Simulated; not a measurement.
# The germanium atom (triplet): density functionals in def2-TZVP, part 2 of 2

Gaussian basis; def2-TZVP, all electrons in the functionals, frozen cores in the correlation of double hybrids and RPA. The steps go on from the part before.

### Step 11. r2SCAN0 (unrestricted)

Contents of in.yaml:

```yaml
crystal:
  periodic: [false, false, false]
  atoms:
    - {symbol: Ge, position_ang: [0.000000, 0.000000, 0.000000]}
basis:
  gaussian: {orbitals: def2-TZVP}
magnetization: {spin_polarized: true, initial_magnetization: 2}
hamiltonian: {xc: {name: r2SCAN0}}
```

Run with:

```
$ dft run in.yaml --threads 1 --pin off --events-out ev --progress --plain --max-ram 2393MiB
```

The log of the run, shortened:

```text
Functional definition: r2SCAN0
  name "r2SCAN0"
  cite "Bursch, Neugebauer, Ehlert & Grimme, J. Chem. Phys. 156, 134105 (2022) doi:10.1063/5.0086040"
  cite "Furness, Kaplan, Ning, Perdew & Sun, J. Phys. Chem. Lett. 11, 8208 (2020) doi:10.1021/acs.jpclett.0c02405"
  cite "Furness, Kaplan, Ning, Perdew & Sun, J. Phys. Chem. Lett. 11, 9248 (2020) doi:10.1021/acs.jpclett.0c03077"
  parent r2scan
[...]
319 factors; integrals over basis functions are off by at most 6.7e-5 eV
[...]
mean field -56514.98413681 eV, -2076.8873597955 hartree, gradient 7.0e-5 eV, S^2 2.005858; 0 other end points of the search recorded, 0 dependent functions left out
reference -56514.98414269 eV, -2076.8873600118 hartree; 17, 15 occupied and 31, 33 virtual orbitals, 319 factors
Total energy: -56514.98414269 eV, -2076.8873600118 hartree
```

Wall time 1.7 s (1 thread of Arm Neoverse V2, shared host).

From the report: ⟨S²⟩ of the determinant 2.006 (pure triplet: 2.00).

### Step 12. BHLYP (unrestricted)

in.yaml: that of step 11 with these lines changed.

```diff
@@ -7,2 +7,2 @@
 magnetization: {spin_polarized: true, initial_magnetization: 2}
-hamiltonian: {xc: {name: r2SCAN0}}
+hamiltonian: {xc: {name: BHLYP}}
```

Same command.

The log of the run:

```text
Functional definition: BHLYP
  name "BHLYP"
  cite "Becke, J. Chem. Phys. 98, 1372 (1993) doi:10.1063/1.464304"
  cite "Becke, Phys. Rev. A 38, 3098 (1988) doi:10.1103/PhysRevA.38.3098"
  cite "Lee, Yang & Parr, Phys. Rev. B 37, 785 (1988) doi:10.1103/PhysRevB.37.785"
  parameter a = 0.5
  exchange = (1 - a)*b88_x + a*exact_x
  correlation = lyp_c
319 factors; integrals over basis functions are off by at most 6.7e-5 eV
mean field evaluation 1: about -56515.3730 eV, gradient 3.9e0 eV
mean field evaluation 2: about -56515.4282 eV, gradient 2.4e0 eV
mean field evaluation 4: about -56515.4354 eV, gradient 6.6e-1 eV
mean field evaluation 8: about -56515.4372 eV, gradient 6.8e-3 eV
mean field -56515.43724669 eV, -2076.9040112765 hartree, gradient 5.7e-5 eV, S^2 2.003799; 0 other end points of the search recorded, 0 dependent functions left out
reference -56515.43734659 eV, -2076.9040149480 hartree; 17, 15 occupied and 31, 33 virtual orbitals, 319 factors
Total energy: -56515.43734659 eV, -2076.9040149480 hartree
```

Wall time 0.84 s (1 thread of Arm Neoverse V2, shared host).

From the report: ⟨S²⟩ of the determinant 2.004 (pure triplet: 2.00).

### Step 13. CAM-B3LYP (unrestricted)

in.yaml: that of step 12 with these lines changed.

```diff
@@ -7,2 +7,2 @@
 magnetization: {spin_polarized: true, initial_magnetization: 2}
-hamiltonian: {xc: {name: BHLYP}}
+hamiltonian: {xc: {name: CAM-B3LYP}}
```

The command is unchanged.

The log of the run, shortened:

```text
Functional definition: CAM-B3LYP
  name "CAM-B3LYP"
  cite "Yanai, Tew & Handy, Chem. Phys. Lett. 393, 51 (2004) doi:10.1016/j.cplett.2004.06.011"
  cite "Iikura, Tsuneda, Yanai & Hirao, J. Chem. Phys. 115, 3540 (2001) doi:10.1063/1.1383587"
  cite "Becke, Phys. Rev. A 38, 3098 (1988) doi:10.1103/PhysRevA.38.3098"
  cite "Lee, Yang & Parr, Phys. Rev. B 37, 785 (1988) doi:10.1103/PhysRevB.37.785"
  cite "Vosko, Wilk & Nusair, Can. J. Phys. 58, 1200 (1980) doi:10.1139/p80-159"
[...]
  # Exact exchange under (alpha + beta erf(omega r))/r, Becke's under what is left of 1/r.
[...]
319 factors; integrals over basis functions are off by at most 6.7e-5 eV
82 factors; integrals over basis functions are off by at most 2.0e-5 eV
[...]
mean field -56519.08585751 eV, -2077.0380952512 hartree, gradient 6.4e-5 eV, S^2 2.002981; 0 other end points of the search recorded, 0 dependent functions left out
reference -56519.08592872 eV, -2077.0380978681 hartree; 17, 15 occupied and 31, 33 virtual orbitals, 319 factors
Total energy: -56519.08592872 eV, -2077.0380978681 hartree
```

Wall time 0.9 s (1 thread of Arm Neoverse V2, shared host).

From the report: ⟨S²⟩ of the determinant 2.003 (pure triplet: 2.00).

### Step 14. wB97X-V (unrestricted)

in.yaml: that of step 13 with these lines changed.

```diff
@@ -7,2 +7,2 @@
 magnetization: {spin_polarized: true, initial_magnetization: 2}
-hamiltonian: {xc: {name: CAM-B3LYP}}
+hamiltonian: {xc: {name: wB97X-V}}
```

Same command.

The log of the run, shortened:

```text
Functional definition: wB97X-V
  name "wB97X-V"
  cite "Mardirossian & Head-Gordon, Phys. Chem. Chem. Phys. 16, 9904 (2014) doi:10.1039/C3CP54374A"
  cite "Becke, J. Chem. Phys. 107, 8554 (1997) doi:10.1063/1.475007"
  cite "Vydrov & Van Voorhis, J. Chem. Phys. 133, 244103 (2010) doi:10.1063/1.3521275"
[...]
      + integral(e_c_pw_opposite_spin*poly(b97_u_opposite, cos0, cos1)) + vv10(b, c)
319 factors; integrals over basis functions are off by at most 6.7e-5 eV
64 factors; integrals over basis functions are off by at most 1.4e-4 eV
[...]
mean field -56510.39083285 eV, -2076.7185589884 hartree, gradient 1.2e-5 eV, S^2 2.003169; 0 other end points of the search recorded, 0 dependent functions left out
reference -56510.39083400 eV, -2076.7185590309 hartree; 17, 15 occupied and 31, 33 virtual orbitals, 319 factors
Total energy: -56510.39083400 eV, -2076.7185590309 hartree
```

It took 2.4 s on 1 thread of Arm Neoverse V2, shared host.

From the report: ⟨S²⟩ of the determinant 2.003 (pure triplet: 2.00).

### Step 15. wB97M-V (unrestricted)

in.yaml: that of step 14 with these lines changed.

```diff
@@ -7,2 +7,3 @@
 magnetization: {spin_polarized: true, initial_magnetization: 2}
-hamiltonian: {xc: {name: wB97X-V}}
+hamiltonian: {xc: {name: wB97M-V}}
+output: {orbitals: {seedname: orbitals}}
```

Launched as before.

The log of the run, shortened:

```text
Functional definition: wB97M-V
  name "wB97M-V"
  cite "Mardirossian & Head-Gordon, J. Chem. Phys. 144, 214110 (2016) doi:10.1063/1.4952647"
  cite "Becke, J. Chem. Phys. 107, 8554 (1997) doi:10.1063/1.475007"
  cite "Vydrov & Van Voorhis, J. Chem. Phys. 133, 244103 (2010) doi:10.1063/1.3521275"
  # Of w^i u^j: cxij and so on, Table III.
[...]
  gx(w, u) = 1 - cx + cx01*u + cx10*w
  gss(w, u) = css00 + css04*u^4 + css10*w + css20*w^2 + css43*w^4*u^3
  gos(w, u) = cos00 + cos10*w + (cos20 + cos21*u)*w^2 + (cos60 + cos61*u)*w^6
[...]
      + integral(e_c_pw_mod_opposite_spin*gos(b97_w_opposite, b97_u_opposite)) + vv10(b, c)
319 factors; integrals over basis functions are off by at most 6.7e-5 eV
64 factors; integrals over basis functions are off by at most 1.4e-4 eV
[...]
mean field -56512.76762837 eV, -2076.8059046128 hartree, gradient 1.3e-5 eV, S^2 2.002644; 0 other end points of the search recorded, 0 dependent functions left out
reference -56512.76764997 eV, -2076.8059054067 hartree; 17, 15 occupied and 31, 33 virtual orbitals, 319 factors
Total energy: -56512.76764997 eV, -2076.8059054067 hartree
```

It took 3 s on 1 thread of Arm Neoverse V2, shared host.

From the report: ⟨S²⟩ of the determinant 2.003 (pure triplet: 2.00).

### Step 16. HSE06 (unrestricted)

in.yaml: that of step 15 with these lines changed.

```diff
@@ -7,3 +7,2 @@
 magnetization: {spin_polarized: true, initial_magnetization: 2}
-hamiltonian: {xc: {name: wB97M-V}}
-output: {orbitals: {seedname: orbitals}}
+hamiltonian: {xc: {name: HSE06}}
```

Launched as before.

The log of the run, shortened:

```text
Functional definition: HSE06
  name "HSE06"
  cite "Heyd, Scuseria & Ernzerhof, J. Chem. Phys. 118, 8207 (2003) doi:10.1063/1.1564060"
  cite "Krukau, Vydrov, Izmaylov & Scuseria, J. Chem. Phys. 125, 224106 (2006) doi:10.1063/1.2404663"
  cite "Heyd & Scuseria, J. Chem. Phys. 120, 7274 (2004) doi:10.1063/1.1668634"
  cite "Ernzerhof & Perdew, J. Chem. Phys. 109, 3313 (1998) doi:10.1063/1.476928"
  cite "Perdew, Burke & Ernzerhof, Phys. Rev. Lett. 77, 3865 (1996) doi:10.1103/PhysRevLett.77.3865"
  parent pbe
[...]
  # The whole range is PBE's own exchange, as in plane waves. The composition of these papers is wPBEh.
[...]
319 factors; integrals over basis functions are off by at most 6.7e-5 eV
26 factors; integrals over basis functions are off by at most 3.7e-6 eV
[...]
mean field -56508.68992737 eV, -2076.6560518650 hartree, gradient 4.2e-6 eV, S^2 2.003374; 1 other end points of the search recorded, 0 dependent functions left out
reference -56508.68995187 eV, -2076.6560527654 hartree; 17, 15 occupied and 31, 33 virtual orbitals, 319 factors
Total energy: -56508.68995187 eV, -2076.6560527654 hartree
```

Wall time 1.4 s (1 thread of Arm Neoverse V2, shared host).

From the report: ⟨S²⟩ of the determinant 2.003 (pure triplet: 2.00).

### Step 17. B2PLYP (unrestricted)

in.yaml: that of step 16 with these lines changed.

```diff
@@ -7,2 +7,3 @@
 magnetization: {spin_polarized: true, initial_magnetization: 2}
-hamiltonian: {xc: {name: HSE06}}
+hamiltonian: {xc: {name: B2PLYP}}
+correlation: {electrons: outside_noble_gas}
```

The command is unchanged.

The log of the run, shortened:

```text
Functional definition: B2PLYP
  name "B2PLYP"
  cite "Grimme, J. Chem. Phys. 124, 034108 (2006) doi:10.1063/1.2148954"
  cite "Becke, Phys. Rev. A 38, 3098 (1988) doi:10.1103/PhysRevA.38.3098"
  cite "Lee, Yang & Parr, Phys. Rev. B 37, 785 (1988) doi:10.1103/PhysRevB.37.785"
[...]
319 factors; integrals over basis functions are off by at most 6.7e-5 eV
[...]
mean field -56504.18560553 eV, -2076.4905210906 hartree, gradient 6.7e-6 eV, S^2 2.004737; 0 other end points of the search recorded, 0 dependent functions left out
14 core orbitals not correlated: weight in the atoms' cores, before any rotation towards them, 1.000 or more for the frozen orbitals, at most 0.000 for the correlated occupied ones
reference -56504.18569910 eV, -2076.4905245293 hartree; 3, 1 occupied and 31, 33 virtual orbitals, 319 factors
second order -1.71531832 eV of doubles, -0.00000000 eV of singles
Total energy: -56504.64883505 eV, -2076.5075444614 hartree
```

It took 0.94 s on 1 thread of Arm Neoverse V2, shared host.

From the report: ⟨S²⟩ of the determinant 2.005 (pure triplet: 2.00).

### Step 18. PBE-QIDH (unrestricted)

in.yaml: that of step 17 with these lines changed.

```diff
@@ -7,3 +7,3 @@
 magnetization: {spin_polarized: true, initial_magnetization: 2}
-hamiltonian: {xc: {name: B2PLYP}}
+hamiltonian: {xc: {name: PBE-QIDH}}
 correlation: {electrons: outside_noble_gas}
```

Launched as before.

The log of the run, shortened:

```text
Functional definition: PBE-QIDH
  name "PBE-QIDH"
  cite "Brémond, Sancho-García, Pérez-Jiménez & Adamo, J. Chem. Phys. 141, 031101 (2014) doi:10.1063/1.4890314"
  cite "Perdew, Burke & Ernzerhof, Phys. Rev. Lett. 77, 3865 (1996) doi:10.1103/PhysRevLett.77.3865"
[...]
319 factors; integrals over basis functions are off by at most 6.7e-5 eV
[...]
mean field -56497.72389923 eV, -2076.2530577639 hartree, gradient 2.8e-6 eV, S^2 2.007003; 0 other end points of the search recorded, 0 dependent functions left out
14 core orbitals not correlated: weight in the atoms' cores, before any rotation towards them, 1.000 or more for the frozen orbitals, at most 0.000 for the correlated occupied ones
reference -56497.72390671 eV, -2076.2530580390 hartree; 3, 1 occupied and 31, 33 virtual orbitals, 319 factors
second order -1.57160358 eV of doubles, -0.00000000 eV of singles
Total energy: -56498.24777457 eV, -2076.2723098277 hartree
```

It took 1 s on 1 thread of Arm Neoverse V2, shared host.

From the report: ⟨S²⟩ of the determinant 2.007 (pure triplet: 2.00).

### Step 19. RPA-PBE

Contents of in.yaml:

```yaml
crystal:
  periodic: [false, false, false]
  atoms:
    - {symbol: Ge, position_ang: [0.000000, 0.000000, 0.000000]}
basis:
  gaussian: {orbitals: def2-TZVP}
magnetization: {spin_polarized: true, initial_magnetization: 2}
hamiltonian: {xc: {name: PBE}}
correlation: {method: rpa, electrons: outside_noble_gas}
```

Same command.

The log of the run, shortened:

```text
Functional definition: PBE
  name "PBE"
  cite "Perdew, Burke & Ernzerhof, Phys. Rev. Lett. 77, 3865 (1996) doi:10.1103/PhysRevLett.77.3865"
  parent pbe
[...]
319 factors; integrals over basis functions are off by at most 6.7e-5 eV
[...]
mean field -56507.21272106 eV, -2076.6017655346 hartree, gradient 2.8e-6 eV, S^2 2.002052; 3 other end points of the search recorded, 0 dependent functions left out
14 core orbitals not correlated: weight in the atoms' cores, before any rotation towards them, 0.999 or more for the frozen orbitals, at most 0.000 for the correlated occupied ones
reference -56471.86950968 eV, -2075.3029264727 hartree; 3, 1 occupied and 31, 33 virtual orbitals, 319 factors
Total energy: -56475.33842323 eV, -2075.4304066943 hartree
```

Wall time 1.4 s (1 thread of Arm Neoverse V2, shared host).

From the report: ⟨S²⟩ of the determinant 2.002 (pure triplet: 2.00).

### Step 20. Side by side

| functional | energy (eV) | ⟨S²⟩ | time |
| --- | --- | --- | --- |
| SPW92 | -56429.4439 | 2.001 | 0.66 s |
| PBE | -56507.2127 | 2.002 | 0.85 s |
| BLYP | -56517.5513 | 2.001 | 0.88 s |
| revPBE | -56511.5514 | 2.002 | 0.82 s |
| r2SCAN | -56515.4191 | 2.005 | 2.4 s |
| B97M-V | -56504.9873 | 2.002 | 3.3 s |
| PBE0 | -56508.6657 | 2.003 | 0.79 s |
| B3LYP | -56517.1006 | 2.002 | 1.2 s |
| r2SCANh | -56515.2400 | 2.005 | 2.6 s |
| r2SCAN0 | -56514.9841 | 2.006 | 1.7 s |
| BHLYP | -56515.4373 | 2.004 | 0.84 s |
| CAM-B3LYP | -56519.0859 | 2.003 | 0.9 s |
| wB97X-V | -56510.3908 | 2.003 | 2.4 s |
| wB97M-V | -56512.7676 | 2.003 | 3 s |
| HSE06 | -56508.6900 | 2.003 | 1.4 s |
| B2PLYP | -56504.6488 | 2.005 | 0.94 s |
| PBE-QIDH | -56498.2478 | 2.007 | 1 s |
| RPA-PBE | -56475.3384 | 2.002 | 1.4 s |

Orbital levels of the runs that wrote orbitals: PBE HOMO -4.30, LUMO -4.16 eV; PBE0 HOMO -5.35, LUMO -3.25 eV; wB97M-V HOMO -7.18, LUMO -1.06 eV.

### Step 21. Results

What follows sums up all 2 parts.

| quantity | value |
| --- | --- |
| spread of total energies | 89.6 eV |
| quickest, slowest | SPW92 0.66 s, B97M-V 3.3 s |

In words: Total energies of different functionals can't be ranked; only differences within one functional count. These atomic energies are the zero for atomisation energies at the same level.
